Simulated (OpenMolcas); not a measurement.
# Zr²⁺ among point charges: CASSCF levels and susceptibility

How does a field of 6 point charges split the states of Zr²⁺, and what χT follows?

Program: OpenMolcas 26.06. Level of theory: state-averaged CASSCF, spin-orbit coupling by RASSI with atomic mean-field integrals. These are calculated values, not measurements, unless marked.

## Step 1: The atom as given

| Item | Value |
| --- | --- |
| Species | Zr²⁺ (zirconium, Z = 40, 38 electrons) |
| Basis | ANO-RCC-VDZP [6s5p3d1f], 43 functions |
| Scalar Hamiltonian | DKH2, point nucleus |
| Inactive shells | 1s 2s 2p 3s 3p 3d 4s 4p |
| Active space | 2 electrons in 5 orbitals (4d) |
| Some configurations of this space | 4d² |
| Orbitals | optimised for each spin and parity, averaged over all roots |

Outer shells as boxes (Hund's rule):

4d2
```
4d [↑ ][↑ ][  ][  ][  ]
```

The ion sits among 6 point charges of -1 e arranged as a tetragonal octahedron (D4h), 2.15 Å from the ion, with the axial distance 2.236 Å. The active orbitals were held to one l.

The work runs as a chain of OpenMolcas steps in one folder; each step below is one input file. The outputs are cut to the sections that carry results. Labels, J, g values, rates, χT and fits are worked out afterwards by a script from the matrices that RASSI stores. The input lists half of the charges; inversion (Group=XYZ) makes the rest.

## Step 2: One- and two-electron integrals

Input file a.inp:

```
&GATEWAY
Coord
1

Zr 0.0 0.0 0.0
Basis=ANO-RCC-VDZP
Group=XYZ
NoMove
AngMom=0.0 0.0 0.0
AMFI
XField
3 Angstrom 0
2.150000 0.000000 0.000000 -1.000000
0.000000 2.150000 0.000000 -1.000000
0.000000 0.000000 2.236000 -1.000000
&SEWARD
```

Output:

```text
Basis set label: ZR.ANO-RCC...6S5P3D1F.

      Electronic valence basis set:
      ------------------
      Associated Effective Charge  40.000000 au
      Associated Actual Charge     40.000000 au
      Nuclear Model: Point charge

      Shell  nPrim  nBasis  Cartesian Spherical Contaminant
         s      21       6        X
         p      18       5        X
         d      13       3                 X
         f       6       1                 X
                  Relativistic Douglas-Kroll-Hess integrals:
                    - DKH order of Hamiltonian: 2
                    - DKH order of Properties : 0
                  Atomic mean-field integrals
```

## Step 3: Reference wave functions, triplets of even parity, 10 roots

Input file a.inp:

```
&RASSCF
FileOrb=start.orb
Symmetry=1
Spin=3
nActEl=2 0 0
Inactive=9 9
Ras2=5 0
CIRoot=10 10 1
SDav=10
CIMx=300
Iter=120 100
PrWF=0.3
OrbListing=Nothing
MaxOrb=0
SupSym
1
15 4 5 6 7 8 10 11 12 13 14 17 18 19 20 21
0
>>> COPY $Project.JobIph JOB001
```

start.orb holds the contracted functions of the basis, ordered by shell, or the orbitals of the step before.

Output:

```text
Wave function specifications:
      -----------------------------

      Number of closed shell electrons          36
      Number of electrons in active shells       2
      Max number of holes in RAS1 space          0
      Max nr of electrons in RAS3 space          0
      Number of inactive orbitals               18
      Number of active orbitals                  5
      Number of secondary orbitals              20
      Spin quantum number                      1.0
      State symmetry                             1
Orbital specifications:
      -----------------------

      Symmetry species                           1   2
                                                ag  au
      Frozen orbitals                            0   0
      Inactive orbitals                          9   9
      Active orbitals                            5   0
      RAS1 orbitals                              0   0
      RAS2 orbitals                              5   0
      RAS3 orbitals                              0   0
      Secondary orbitals                         7  13
      Deleted orbitals                           0   0
      Number of basis functions                 21  22
      Number of CSFs                            10
      Number of root(s) required                10
      Iter CI   SX   CI       RASSCF       Energy    max ROT     max BLB   max BLB  Level Ln srch  Step   QN
          iter iter root      energy       change     param      element    value   shift minimum  type update
 Nr of preliminary CI iterations:   1
      Total energies have been shifted. Add                -3000.00 au
        1   1    6    0  -598.07299341    0.00E+00   1.33E-01*   7  10 2  4.58E-02*  0.00   0.00    SX    NO
        2   1    6    0  -598.08254984   -9.56E-03*  2.87E-02    9  15 2  2.59E-02*  0.02   0.00    SX    NO
        3   1    5    0  -598.08323826   -6.88E-04*  1.11E-02    7  13 2 -9.13E-03*  0.01   0.00    SX    NO
        4   1    5    0  -598.08335554   -1.17E-04*  4.80E-03    9  15 2  4.27E-03*  0.01   0.00    SX    NO
        5   1    5    0  -598.08337787   -2.23E-05*  1.46E-03    7  13 2 -1.80E-03*  0.01   0.70    QN   YES
        6   1    3    0  -598.08338308   -5.21E-06*  1.11E-05    6  12 1  8.34E-06   0.01   1.01    QN   YES
        7   1    2    0  -598.08338308   -2.14E-10   6.25E-07    9  15 2  1.55E-06   0.01   1.04    QN   YES
      Convergence after  7 iterations
        8   1    2    0  -598.08338308   -4.09E-12   6.25E-07    9  15 2  2.21E-07   0.01   1.04    QN   YES
      Natural orbitals and occupation numbers for root  1
      sym 1:  -0.000000   0.968663   0.031337   0.968663   0.031337
      Natural orbitals and occupation numbers for root  2
      sym 1:   0.983408   0.016592   0.000000   0.983408   0.016592
      Natural orbitals and occupation numbers for root  3
      sym 1:   0.016592   0.983408   0.983408   0.016592  -0.000000
::    RASSCF root number  1 Total energy:  -3598.13537480
::    RASSCF root number  2 Total energy:  -3598.13237694
::    RASSCF root number  3 Total energy:  -3598.13237694
::    RASSCF root number  4 Total energy:  -3598.08761267
::    RASSCF root number  5 Total energy:  -3598.08490403
::    RASSCF root number  6 Total energy:  -3598.08490403
::    RASSCF root number  7 Total energy:  -3598.05173708
::    RASSCF root number  8 Total energy:  -3598.05173708
::    RASSCF root number  9 Total energy:  -3598.04238737
::    RASSCF root number 10 Total energy:  -3598.03041988
```

## Step 4: Reference wave functions, singlets of even parity, 15 roots

Input file a.inp:

```
&RASSCF
FileOrb=start.orb
Symmetry=1
Spin=1
nActEl=2 0 0
Inactive=9 9
Ras2=5 0
CIRoot=15 15 1
SDav=15
CIMx=300
Iter=120 100
PrWF=0.3
OrbListing=Nothing
MaxOrb=0
SupSym
1
15 4 5 6 7 8 10 11 12 13 14 17 18 19 20 21
0
>>> COPY $Project.JobIph JOB002
```

Output:

```text
Wave function specifications:
      -----------------------------

      Number of closed shell electrons          36
      Number of electrons in active shells       2
      Max number of holes in RAS1 space          0
      Max nr of electrons in RAS3 space          0
      Number of inactive orbitals               18
      Number of active orbitals                  5
      Number of secondary orbitals              20
      Spin quantum number                      0.0
      State symmetry                             1
Orbital specifications:
      -----------------------

      Symmetry species                           1   2
                                                ag  au
      Frozen orbitals                            0   0
      Inactive orbitals                          9   9
      Active orbitals                            5   0
      RAS1 orbitals                              0   0
      RAS2 orbitals                              5   0
      RAS3 orbitals                              0   0
      Secondary orbitals                         7  13
      Deleted orbitals                           0   0
      Number of basis functions                 21  22
      Number of CSFs                            15
      Number of root(s) required                15
      Iter CI   SX   CI       RASSCF       Energy    max ROT     max BLB   max BLB  Level Ln srch  Step   QN
          iter iter root      energy       change     param      element    value   shift minimum  type update
 Nr of preliminary CI iterations:   1
      Total energies have been shifted. Add                -3000.00 au
        1   1    4    0  -598.04183714    0.00E+00  -1.82E-02   14  21 1 -3.77E-03*  0.00   0.00    SX    NO
        2   1    5    0  -598.04218578   -3.49E-04*  5.45E-03    7  15 2 -6.13E-03*  0.00   0.00    SX    NO
        3   1    5    0  -598.04222058   -3.48E-05*  3.06E-03    8  13 2  1.99E-03*  0.00   0.00    SX    NO
        4   1    5    0  -598.04222731   -6.73E-06*  1.35E-03    7  15 2 -1.09E-03*  0.00   0.00    SX    NO
        5   1    5    0  -598.04222879   -1.48E-06*  4.42E-04    8  13 2  4.89E-04*  0.00   0.68    QN   YES
        6   1    3    0  -598.04222921   -4.23E-07*  2.74E-06    9  15 1  3.56E-06   0.00   1.00    QN   YES
        7   1    2    0  -598.04222921   -3.59E-11   4.60E-07    9  15 1  7.32E-07   0.00   1.15    QN   YES
      Convergence after  7 iterations
        8   1    2    0  -598.04222921   -1.36E-12   4.60E-07    8  13 2  9.61E-08   0.00   1.15    QN   YES
      Natural orbitals and occupation numbers for root  1
      sym 1:   0.000000   0.971523   0.028477   0.971523   0.028477
      Natural orbitals and occupation numbers for root  2
      sym 1:   0.006900   0.993100   0.000000   0.993100   0.006900
      Natural orbitals and occupation numbers for root  3
      sym 1:   0.026341   0.026341   0.973659   0.973659  -0.000000
::    RASSCF root number  1 Total energy:  -3598.09776678
::    RASSCF root number  2 Total energy:  -3598.09697894
::    RASSCF root number  3 Total energy:  -3598.09425544
::    RASSCF root number  4 Total energy:  -3598.09425544
::    RASSCF root number  5 Total energy:  -3598.09254163
::    RASSCF root number  6 Total energy:  -3598.05357786
::    RASSCF root number  7 Total energy:  -3598.04249762
::    RASSCF root number  8 Total energy:  -3598.04140992
::    RASSCF root number  9 Total energy:  -3598.04140992
::    RASSCF root number 10 Total energy:  -3598.03228492
::    RASSCF root number 11 Total energy:  -3598.03228492
::    RASSCF root number 12 Total energy:  -3598.02405812
::    RASSCF root number 13 Total energy:  -3597.98412348
::    RASSCF root number 14 Total energy:  -3597.98305240
::    RASSCF root number 15 Total energy:  -3597.92294079
```

## Step 5: State interaction with spin-orbit coupling

Input file a.inp:

```
&RASSI
NrOfJobIphs=2 10 15
1 2 3 4 5 6 7 8 9 10
1 2 3 4 5 6 7 8 9 10 11 12 13 14 15
IphNames
JOB001
JOB002
EJob
SpinOrbit
DIPRint=1.0
SOCoupling=1000.0
Subsets=2
Property=9
'ANGMOM' 1 'ANGMOM' 2 'ANGMOM' 3 'MLTPL  1' 1 'MLTPL  1' 2 'MLTPL  1' 3
'AMFI' 1 'AMFI' 2 'AMFI' 3
SOProperty=3
'ANGMOM' 1 'ANGMOM' 2 'ANGMOM' 3
```

Output:

```text
SPIN-FREE ENERGIES:
  (Shifted by EMIN (a.u.) =      -3598.1353747951)

 SF State       Relative EMIN(au)   Rel lowest level(eV)    D:o, cm**(-1)      L_eff

     1             0.0000000000        0.0000000000              0.0000         2.9
     2             0.0029978517        0.0815756996            657.9524         2.9
     3             0.0029978517        0.0815756996            657.9524         2.9
    11             0.0376080199        1.0233663553           8254.0063         2.9
    12             0.0383958563        1.0448044767           8426.9164         3.1
    13             0.0411193592        1.1189147660           9024.6562         2.9
    14             0.0411193592        1.1189147660           9024.6562         2.9
    15             0.0428331681        1.1655498822           9400.7938         3.1
     4             0.0477621273        1.2996736936          10482.5753         3.0
     5             0.0504707634        1.3733794367          11077.0522         3.0
     6             0.0504707634        1.3733794367          11077.0522         3.0
    16             0.0817969361        2.2258080231          17952.3524         3.3
     7             0.0836377108        2.2758980528          18356.3557         1.2
     8             0.0836377108        2.2758980528          18356.3557         1.2
    17             0.0928771721        2.5273166022          20384.1831         3.3
     9             0.0929874207        2.5303166214          20408.3799         1.2
    18             0.0939648704        2.5569143826          20622.9053         3.5
    19             0.0939648704        2.5569143826          20622.9053         3.5
    20             0.1030898768        2.8052184556          22625.6127         3.8
    21             0.1030898768        2.8052184556          22625.6127         3.8
    10             0.1049549148        2.8559687237          23034.9412         3.0
    22             0.1113166740        3.0290810110          24431.1860         4.0
    23             0.1512513137        4.1157579169          33195.8263         3.1
    24             0.1523223924        4.1449034544          33430.9009         3.1
    25             0.2124340067        5.7806238080          46623.8753         1.9
     Dipole printing threshold changed to   1.00000000E+00
Eigenvalues of complex Hamiltonian:
   -----------------------------------
  (Shifted by EMIN (a.u.) =      -3598.1353747951)

 SO State       Relative EMIN(au)   Rel lowest level(eV)    D:o, cm**(-1)     J-value

     1            -0.0007653877        0.0000000000              0.0000         2.6
     2            -0.0004958278        0.0073350994             59.1616         2.7
     3            -0.0004958278        0.0073350994             59.1616         2.7
     4             0.0016776630        0.0664787975            536.1877         2.0
     5             0.0018031836        0.0698943854            563.7362         2.1
     6             0.0032764755        0.1099847005            887.0864         2.6
     7             0.0032764755        0.1099847005            887.0864         2.6
     8             0.0039784494        0.1290863831           1041.1519         2.2
     9             0.0045315643        0.1441374069           1162.5466         2.7
    10             0.0371572064        1.0319263574           8323.0474         2.3
    11             0.0383435653        1.0642088260           8583.4230         2.5
    12             0.0405263012        1.1236040975           9062.4782         2.3
    13             0.0405263012        1.1236040974           9062.4782         2.3
    14             0.0427588278        1.1843542391           9552.4612         2.5
    15             0.0476868356        1.3184521626          10634.0338         2.6
    16             0.0480918537        1.3294732681          10722.9251         2.5
    17             0.0480918537        1.3294732682          10722.9251         2.5
    18             0.0503152820        1.3899758332          11210.9112         2.7
    19             0.0504841097        1.3945698696          11247.9646         2.5
    20             0.0506803766        1.3999105626          11291.0402         2.7
    21             0.0506803766        1.3999105626          11291.0402         2.7
    22             0.0508608801        1.4048223147          11330.6561         2.5
    23             0.0509400340        1.4069762027          11348.0284         2.6
    24             0.0808014167        2.2195458208          17901.8443         2.1
    25             0.0830265217        2.2800940121          18390.1984         1.1
    26             0.0835663857        2.2947844608          18508.6849         1.3
    27             0.0835663857        2.2947844608          18508.6849         1.3
    28             0.0838113228        2.3014495367          18562.4424         1.7
    29             0.0841744086        2.3113296061          18642.1305         1.1
    30             0.0843399712        2.3158347931          18678.4673         1.1
    31             0.0927190235        2.5438404217          20517.4567         2.0
    32             0.0927190235        2.5438404216          20517.4567         2.0
    33             0.0928008507        2.5460670525          20535.4157         2.7
    34             0.0932247037        2.5576006803          20628.4407         1.9
    35             0.0941732910        2.5834130568          20836.6315         2.8
    36             0.0941732910        2.5834130568          20836.6315         2.8
    37             0.1028792813        2.8203151202          22747.3755         3.3
    38             0.1028792813        2.8203151204          22747.3755         3.3
    39             0.1053292915        2.8869832963          23285.0906         2.8
    40             0.1055677343        2.8934716549          23337.4228         2.6
    41             0.1055677343        2.8934716547          23337.4228         2.6
Weights of the five most important spin-orbit-free states for each spin-orbit state.

 SO State  Total energy (au)           Spin-free states, spin, and weights
 -------------------------------------------------------------------------------------------------------
    1        -0.000765       1 1.0  0.8844    3 1.0  0.0556    2 1.0  0.0556    6 1.0  0.0015    5 1.0  0.0015
    2        -0.000496       1 1.0  0.8944    3 1.0  0.0982    2 1.0  0.0051    5 1.0  0.0007   13 0.0  0.0006
    3        -0.000496       1 1.0  0.8944    2 1.0  0.0982    3 1.0  0.0051    6 1.0  0.0007   14 0.0  0.0006
    4         0.001678       2 1.0  0.4970    3 1.0  0.4970    4 1.0  0.0027   12 0.0  0.0020    6 1.0  0.0005
    5         0.001803       2 1.0  0.4986    3 1.0  0.4986   11 0.0  0.0011    5 1.0  0.0006    6 1.0  0.0006
    6         0.003276       3 1.0  0.8945    1 1.0  0.1037    4 1.0  0.0013   13 0.0  0.0002   20 0.0  0.0002
    7         0.003276       2 1.0  0.8945    1 1.0  0.1037    4 1.0  0.0013   14 0.0  0.0002   21 0.0  0.0002
    8         0.003978       2 1.0  0.4993    3 1.0  0.4993    5 1.0  0.0006    6 1.0  0.0006   22 0.0  0.0001
    9         0.004532       3 1.0  0.4434    2 1.0  0.4434    1 1.0  0.1122   16 0.0  0.0005    5 1.0  0.0001
   10         0.037157      11 0.0  0.9647    5 1.0  0.0165    6 1.0  0.0165    3 1.0  0.0007    2 1.0  0.0007
   11         0.038344      12 0.0  0.9950    8 1.0  0.0013    7 1.0  0.0013    3 1.0  0.0010    2 1.0  0.0010
   12         0.040526      14 0.0  0.9294    4 1.0  0.0466    5 1.0  0.0157    6 1.0  0.0053    2 1.0  0.0008
```

Time for these steps: 3.8 s (1 thread, shared host).

Spin-free states, with their symmetry labels:

```tsv
state	degeneracy	E (cm-1)	free-ion L (%)
3A2	1	0	F (92)
3E	2	658	F (94)
1B2	1	8254	D (60)
1B1	1	8427	D (51)
1E	2	9025	D (60)
1A1	1	9401	D (51)
3B2	1	10483	F (100)
3E	2	11077	F (99)
1A1	1	17952	G (72)
3E	2	18356	P (92)
1B2	1	20384	G (60)
3A2	1	20408	P (92)
1E	2	20623	G (70)
1E	2	22626	G (90)
3B1	1	23035	F (100)
1A2	1	24431	G (100)
1A1	1	33196	G (51)
1B1	1	33431	G (51)
1A1	1	46624	S (70)
```

With spin-orbit coupling:

```json
{"E (cm-1)": "0.0", "Degeneracy": "1", "Label": "A1", "2S+1": "3", "g": ""}
{"E (cm-1)": "59.2", "Degeneracy": "2", "Label": "E", "2S+1": "3", "g": "0.00 0.00 3.39"}
{"E (cm-1)": "536.2", "Degeneracy": "1", "Label": "B1", "2S+1": "3", "g": ""}
{"E (cm-1)": "563.7", "Degeneracy": "1", "Label": "B2", "2S+1": "3", "g": ""}
{"E (cm-1)": "887.1", "Degeneracy": "2", "Label": "E", "2S+1": "3", "g": "0.00 0.00 1.94"}
{"E (cm-1)": "1041", "Degeneracy": "1", "Label": "A2", "2S+1": "3", "g": ""}
{"E (cm-1)": "1163", "Degeneracy": "1", "Label": "A1", "2S+1": "3", "g": ""}
{"E (cm-1)": "8323", "Degeneracy": "1", "Label": "B2", "2S+1": "1", "g": ""}
{"E (cm-1)": "8583", "Degeneracy": "1", "Label": "B1", "2S+1": "1", "g": ""}
{"E (cm-1)": "9062", "Degeneracy": "2", "Label": "E", "2S+1": "1", "g": "0.00 0.00 1.01"}
{"E (cm-1)": "9552", "Degeneracy": "1", "Label": "A1", "2S+1": "1", "g": ""}
{"E (cm-1)": "10634", "Degeneracy": "1", "Label": "B1", "2S+1": "3", "g": ""}
{"E (cm-1)": "10723", "Degeneracy": "2", "Label": "E", "2S+1": "3", "g": "0.00 0.00 3.59"}
{"E (cm-1)": "11211", "Degeneracy": "1", "Label": "B1", "2S+1": "3", "g": ""}
{"E (cm-1)": "11248", "Degeneracy": "1", "Label": "B2", "2S+1": "3", "g": ""}
{"E (cm-1)": "11291", "Degeneracy": "2", "Label": "E", "2S+1": "3", "g": "0.00 0.00 0.85"}
{"E (cm-1)": "11331", "Degeneracy": "1", "Label": "A2", "2S+1": "3", "g": ""}
{"E (cm-1)": "11348", "Degeneracy": "1", "Label": "A1", "2S+1": "3", "g": ""}
{"E (cm-1)": "17902", "Degeneracy": "1", "Label": "A1", "2S+1": "1", "g": ""}
{"E (cm-1)": "18390", "Degeneracy": "1", "Label": "A2", "2S+1": "3", "g": ""}
{"E (cm-1)": "18509", "Degeneracy": "2", "Label": "E", "2S+1": "3", "g": "0.00 0.00 1.40"}
{"E (cm-1)": "18562", "Degeneracy": "1", "Label": "A1", "2S+1": "3", "g": ""}
{"E (cm-1)": "18642", "Degeneracy": "1", "Label": "B2", "2S+1": "3", "g": ""}
{"E (cm-1)": "18678", "Degeneracy": "1", "Label": "B1", "2S+1": "3", "g": ""}
```

Principal g values are given for doublets only; a zero marks a field direction without first-order Zeeman splitting.

Powder χT (cm³ K/mol): 0.02 at 2 K, 0.04 at 5 K, 0.08 at 10 K, 0.16 at 20 K, 0.35 at 50 K, 0.47 at 100 K, 0.54 at 150 K, 0.59 at 200 K, 0.64 at 250 K, 0.69 at 300 K.

Orbitals of the lowest block (energies include the constant potential of the surroundings):

```tsv
shell	space	energy (hartree)	mean occupation	⟨r²⟩ (bohr²)
1s	inactive	-664.0060	2.000	0.00182
2s	inactive	-93.8862	2.000	0.0310
2p	inactive	-83.4387	6.000	0.0245
3s	inactive	-15.7871	2.000	0.238
3p	inactive	-12.2769	6.000	0.246
3d	inactive	-6.4971	10.000	0.245
4s	inactive	-1.5987	2.000	1.69
4p	inactive	-0.5916	6.000	2.14
4d	RAS2		2.000	5.56
```

## Step 6: What came out

| quantity | value |
| --- | --- |
| method | CASSCF |
| spin-free ground state | 3A2, 1-fold in its orbital part |
| first state of the same spin within the active space | 3E at 658 cm⁻¹ |
| lowest level | 1-fold A1 |
| next level | 59.2 cm⁻¹ |
| χT at 300 K | 0.69 cm³ K/mol |
| effective moment at 300 K | 2.35 μB |

In words: The spin-free ground state (3A2) comes to 92 % from free-ion F terms and keeps the highest spin of the shell. χT at 300 K is 0.69, against 1.00 cm³ K/mol for the spin alone, so orbital moment, zero-field splitting or mixing of spin states lowers it. Point charges leave out covalency, so the field and the spin state can differ from those of real complexes. This is an electrostatic model: the charges have no orbitals.

The OpenMolcas run behind this needed 3.8 s (wall time) on one thread (processor not recorded).
